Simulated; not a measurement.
# Sn: stress in a strained cell

Sn is deformed so: equal xx and yy strain of +1 %. What stress and forces result, by LAPW, PAW and all-electron datasets made for the crystal?

Computed with an electronic-structure code (DFT PBEsol, scalar-relativistic, unless a step's input says otherwise).

### Step 1. Starting point

It takes space group I4/mmm (No. 139, tetragonal). The conventional cell has a = 3.182 Å, b = 3.182 Å, c = 5.831 Å, α = 90.00°, β = 90.00°, γ = 90.00°. Sn (site symmetry 4/mmm) is surrounded by 4 Sn at 3.18 Å.

Coordinates:

```cif
data_structure
_symmetry_space_group_name_H-M 'I4/mmm'
_symmetry_Int_Tables_number 139
_cell_length_a 3.1815
_cell_length_b 3.1815
_cell_length_c 5.8313
_cell_angle_alpha 90.000
_cell_angle_beta 90.000
_cell_angle_gamma 90.000
_cell_volume 59.02
loop_
_atom_site_label
_atom_site_type_symbol
_atom_site_symmetry_multiplicity
_atom_site_Wyckoff_symbol
_atom_site_fract_x
_atom_site_fract_y
_atom_site_fract_z
_atom_site_occupancy
Sn1 Sn 2 a 0.00000 0.00000 0.00000 1
```

The file gives the conventional cell by its symmetry; the runs use the cell typed in the input.

### Step 2. The deformed structure

Space group I4/mmm before, I4/mmm after.

### Step 3. All-electron LAPW

File input.yaml:

```yaml
crystal:
  lattice:
    - [-1.6066575, 1.6066575, 2.91565]
    - [1.6066575, -1.6066575, 2.91565]
    - [1.6066575, 1.6066575, -2.91565]
  atoms:
    - { symbol: Sn, position: [0.0, 0.0, 0.0] }
kpoints:
  mp_grid: { grid: [18, 18, 18] }
  band_path:
    path:
      - [0.0, 0.0, 0.0]
      - [0.0, 0.0, 0.5]
      - [0.25, 0.25, 0.25]
      - [0.0, 0.5, 0.0]
      - [0.0, 0.0, 0.0]
      - [0.5, 0.5, -0.5]
      - [0.3259129453, 0.6740870547, -0.3259129453]
      - [-0.3259129453, 0.3259129453, 0.3259129453]
      - [0.0, 0.0, 0.0]
    npoints: 5
scf:
  occupations: { method: fermi_dirac, width: 0.03 }
hamiltonian:
  xc: pbesol
  pseudopotentials: { kind: all_electron, lapw: { basis_error: 0.001 } }
output:
  forces: true
  stress: true
  eigenvalues: true
```

Run with:

```
$ dft run input.yaml --threads 1 --pin off --max-ram 3072MiB --backend cpu --events-out ev --progress --plain --runs-dir out
```

The program printed (excerpt; [...] marks lines left out):

```text
LAPW: plane waves up to 6.890 Å⁻¹, error target 1.0e-3 eV per atom; small_component_spin mean_spin; Sn in spheres of 1.607 Å, 22 of its electrons in bands, Dirac shells []
[...]
Pseudopotentials: kind: all_electron
Pseudopotential: Sn, LAPW, valence charge 22, Koelling and Harmon's equation, gaussian nucleus
Functional definition: PBEsol
[...]
Crystal: 1 atoms, lattice volume = 30.105 Å³
Basis set: ecut = 180.89072101723445 eV, 155 PW (Γ), FFT grids on a1+a3, a2+a3, a3, exchange–correlation at level 2
Bands: 15, of which v1, the nominal top of the filled ones, is band 11 counted from 1 (10 counted from 0)
Symmetry: 16 space group operations
Space group: I4/mmm (ITA 139), of the structure as read, at distance tolerance 3.1e-5 Å
k-points: 480 of 5832
[...]
SCF iter   1: F=—  HF=-168014.929609 eV  |F-HF|=—  |Δ(HF+E_count)|=         —  Δρ=6.97e-3  dr2=1.33e-2  ethr=6.03e-5  ⟨swp⟩=3.2  Hψ=50721  notcnv=0
[...]
SCF iter   8: F=-168014.913883 eV  HF=-168014.913883 eV  |F-HF|=2.39e-9  |Δ(HF+E_count)|=   4.54e-9  Δρ=4.40e-6  dr2=5.27e-9  ethr=5.04e-10  ⟨swp⟩=2.0  Hψ=20683  notcnv=0
[...]
NSCF: frozen V_eff on 41 k-points
SCF converged after 8 iterations
Free energy (F): -168014.913883 eV
[...]
E sigma→0 (E₀):  -168014.912940 eV
Entropy (-TS):   -0.001887 eV (-1.887 meV/atom)
Fermi energy:    11.945233 eV
[...]
--- Forces (eV/Å), atoms counted from 1 ---
  atom   1  Sn    -0.00000000     0.00000000     0.00000000
[...]
--- Stress (GPa, compression-positive) ---
       -4.146250       0.000000       0.000000
        0.000000      -4.146250      -0.000000
        0.000000      -0.000000      -6.060225
  P = ⅓ Tr σ = -4.7842 GPa (-47.842 kbar)
--- Band table (eV; the first three rows and the last of 480) ---
  k-point 0: bands = ["-117.3249", "-73.1744", "-73.1442", "-73.1442", "-9.6059", "-9.5278", "-9.4520", "-9.4520", "-9.3729", "1.4710", "17.6760", "19.0115", "19.0115", "22.5733", "22.8374"]
[...]
```

Run time: 34 s. Hardware: 1 thread of Arm Neoverse V1, shared host; peak memory 0.52 GiB.

Read from it: pressure -4.78 GPa; no gap.

### Step 4. PAW on the default files

File input.yaml:

```yaml
crystal:
  lattice:
    - [-1.6066575, 1.6066575, 2.91565]
    - [1.6066575, -1.6066575, 2.91565]
    - [1.6066575, 1.6066575, -2.91565]
  atoms:
    - { symbol: Sn, position: [0.0, 0.0, 0.0] }
kpoints:
  mp_grid: { grid: [18, 18, 18] }
scf:
  occupations: { method: fermi_dirac, width: 0.03 }
hamiltonian:
  xc: pbesol
  pseudopotentials: { kind: paw }
output:
  forces: true
  stress: true
  eigenvalues: true
  efg: { contact_densities: true }
  write_density: true
  write_potential: true
  elf: true
  volumetric_format: npy
```

Run with:

```
$ dft run input.yaml --threads 1 --pin off --max-ram 3072MiB --backend cpu --events-out ev --progress --plain --runs-dir out
```

The program printed (excerpt; [...] marks lines left out):

```text
Sn: output.efg is read without spin–orbit coupling, which moves field gradients at and beside such atoms by some per cent and up to a factor of two; PAW files take it under magnetization.noncollinear and magnetization.spin_orbit
[...]
Pseudopotentials: kind: paw
Pseudopotential: Sn, paw, valence charge 14, recommended cutoff 420 eV (normal)
[... 1 set-up line as earlier in the session ...]
[...]
Crystal: 1 atoms, lattice volume = 30.105 Å³
Basis set: ecut = 420 eV, 581 PW (Γ), exchange–correlation on 50×50×50 points (8 copies of the dense FFT grid, shifted against one another)
Bands: 11, of which v1, the nominal top of the filled ones, is band 7 counted from 1 (6 counted from 0)
[... 2 set-up lines as earlier in the session ...]
k-points: 480 of 5832
[...]
SCF converged after 6 iterations
Free energy (F): -5949.666145 eV
[...]
E sigma→0 (E₀):  -5949.665201 eV
Entropy (-TS):   -0.001889 eV (-1.889 meV/atom)
Fermi energy:    9.292337 eV
[...]
--- Forces (eV/Å), atoms counted from 1 ---
  atom   1  Sn     0.00000000     0.00000000     0.00000000
[...]
--- Stress (GPa, compression-positive) ---
       -4.148972       0.000000       0.000000
        0.000000      -4.148972      -0.000000
        0.000000       0.000000      -6.066960
  P = ⅓ Tr σ = -4.7883 GPa (-47.883 kbar)
--- PAW observables at the nuclei: V_zz in 10²¹ V/m², potentials from the cell's mean, atoms counted from 1 ---
  atom   1  Sn V_zz =    +8.018473   η = 0.0000   by run symmetry: allowed
            electrostatic potential = -8172.591499 V   contact ρ = 1234653.140561 e/Å³
--- Band table (eV; the first three rows and the last of 480) ---
  k-point 0: bands = ["-12.2604", "-12.1858", "-12.1091", "-12.1091", "-12.0275", "-1.1821", "15.0225", "16.3598", "16.3598", "19.9207", "20.1852"]
[...]
```

Wall time 13 s (1 thread of Arm Neoverse V1, shared host); peak memory 0.45 GiB.

In short: pressure -4.79 GPa; no gap; Vzz Sn 8.02 (η = 0.00) (10²¹ V/m²).

The fields are shown in the conventional cell of this run's space group, carried over from its grid by interpolation.

Density in a lattice plane of the grid's cell (edges 3.21 and 5.83 Å, at 0.000 of the third edge), which holds Sn.

Ten even steps from '0' (0.05 e/Å³) to '9' (16.53 e/Å³):
```
65210000000125
21000000000001
00000000000000
00000000000000
00000000000000
00000000000000
00000000000000
00000000000000
00000000000000
00000000000000
00000000000000
00000000000000
00000000000000
00000000000000
00000000000000
00000000000000
00000000000000
21000000000001
65210000000125
97310000000137
```
Columns run along the first of these edges and rows up along the second, over one cell in 14 and 20 even steps from the bottom left corner. Atoms in the plane (fractional): Sn at (0.00, 0.00).

ELF in the same plane.

Ten even steps from ' ' (0.00) to '@' (0.42):
```
    ::**%%%%@@@@@@%%%%**::  
--==**%%%%@@@@%%@@@@%%%%**==
####%%%%%%%%######%%%%%%%%##
####%%%%##**++++++**##%%%%##
######**++++======++++**####
============++++++==========
::----==++****##****++==----
::::--==**##%%%%%%##**==--::
::::--++##%%@@@@@@%%##++--::
::::--++##%%@@@@@@%%##++--::
::::--++##%%@@@@@@%%##++--::
::::--==**##%%%%%%##**==--::
::----==++****##****++==----
============++++++==========
######**++++======++++**####
####%%%%##**++++++**##%%%%##
####%%%%%%%%######%%%%%%%%##
--==**%%%%@@@@%%@@@@%%%%**==
    ::**%%%%@@@@@@%%%%**::  
    ..++##%%@@@@@@%%##++..  
```
Columns run along the first of these edges and rows up along the second, over one cell in 14 and 20 even steps from the bottom left corner. Atoms in the plane (fractional): Sn at (0.00, 0.00).

Both are smooth fields of the valence electrons: close to the nuclei they are not physical.

### Step 5. Datasets made for this crystal

Edit input.yaml of step 4 so:

```diff
@@ -13,3 +13,3 @@
   xc: pbesol
-  pseudopotentials: { kind: paw }
+  pseudopotentials: { kind: all_electron, datasets: crystal }
 output:
@@ -19,5 +19 @@
   efg: { contact_densities: true }
-  write_density: true
-  write_potential: true
-  elf: true
-  volumetric_format: npy
```

Run with:

```
$ dft run input.yaml --threads 1 --pin off --max-ram 3072MiB --backend cpu --events-out ev --progress --plain --runs-dir out
```

The program printed (excerpt; [...] marks lines left out):

```text
[...]
Sn: output.efg is read without spin–orbit coupling, which moves field gradients at and beside such atoms by some per cent and up to a factor of two; PAW files take it under magnetization.noncollinear and magnetization.spin_orbit
[...]
[... 1 set-up line as earlier in the session ...]
Pseudopotential: Sn, paw, valence charge 14, recommended cutoff 240 eV (normal), Koelling and Harmon's equation, gaussian nucleus
[... 1 set-up line as earlier in the session ...]
[...]
Crystal: 1 atoms, lattice volume = 30.105 Å³
Basis set: ecut = 240 eV, 255 PW (Γ), exchange–correlation on 40×40×40 points (8 copies of the dense FFT grid, shifted against one another)
Bands: 11, of which v1, the nominal top of the filled ones, is band 7 counted from 1 (6 counted from 0)
[... 2 set-up lines as earlier in the session ...]
k-points: 480 of 5832
[...]
In the spheres:  the bands' charges fall short by 9.3e-7 e at most (sound up to 1e-3)
Fermi energy:    11.945264 eV
[...]
  The terms above E_closure are by the made datasets' own strengths, without shells solved beside the bands.
--- Forces (eV/Å), atoms counted from 1 ---
  atom   1  Sn    -0.00000000     0.00000000    -0.00000000
[...]
--- Stress (GPa, compression-positive) ---
       -4.147244       0.000000       0.000000
        0.000000      -4.147244      -0.000000
        0.000000       0.000000      -6.062049
  P = ⅓ Tr σ = -4.7855 GPa (-47.855 kbar)
--- PAW observables at the nuclei: V_zz in 10²¹ V/m², potentials from the cell's mean, atoms counted from 1 ---
  atom   1  Sn V_zz =    +8.190135   η = 0.0000   by run symmetry: allowed
            electrostatic potential = -8170.676617 V   contact ρ = 1234553.135949 e/Å³
--- Band table (eV; the first three rows and the last of 480) ---
  k-point 0: bands = ["-9.6064", "-9.5272", "-9.4517", "-9.4517", "-9.3734", "1.4710", "17.6763", "19.0115", "19.0115", "22.5733"]
[...]
```

It took 36 s on 1 thread of Arm Neoverse V1, shared host; peak memory 0.54 GiB.

Result: pressure -4.79 GPa; no gap; Vzz Sn 8.19 (η = 0.00) (10²¹ V/m²).

### Step 6. Side by side

Stress (GPa, compression positive):

```tsv
method	xx	yy	zz	yz	xz	xy
LAPW	-4.15	-4.15	-6.06	0.00	0.00	0.00
PAW	-4.15	-4.15	-6.07	0.00	0.00	0.00
crystal datasets	-4.15	-4.15	-6.06	0.00	0.00	0.00
```

| method | pressure (GPa) | Vzz Sn (10²¹ V/m²) | SCF cycles, all passes |
| --- | --- | --- | --- |
| LAPW | -4.78 | – | 8 |
| PAW | -4.79 | 8.02 | 6 |
| crystal datasets | -4.79 | 8.19 | 8 |

### Step 7. Summary of results

| quantity | value |
| --- | --- |
| pressure | LAPW -4.78, PAW -4.79, crystal datasets -4.79 GPa |
| largest shear or deviatoric stress (LAPW) | 1.28 GPa |

The largest part of the stress beyond the pressure is 1.28 GPa in size, in the zz component. No run of the undeformed cell stands beside it, so the pressure holds what the given cell had before the change. PAW: stress within 0.01 GPa of LAPW. Crystal datasets: stress within 0.01 GPa of LAPW.
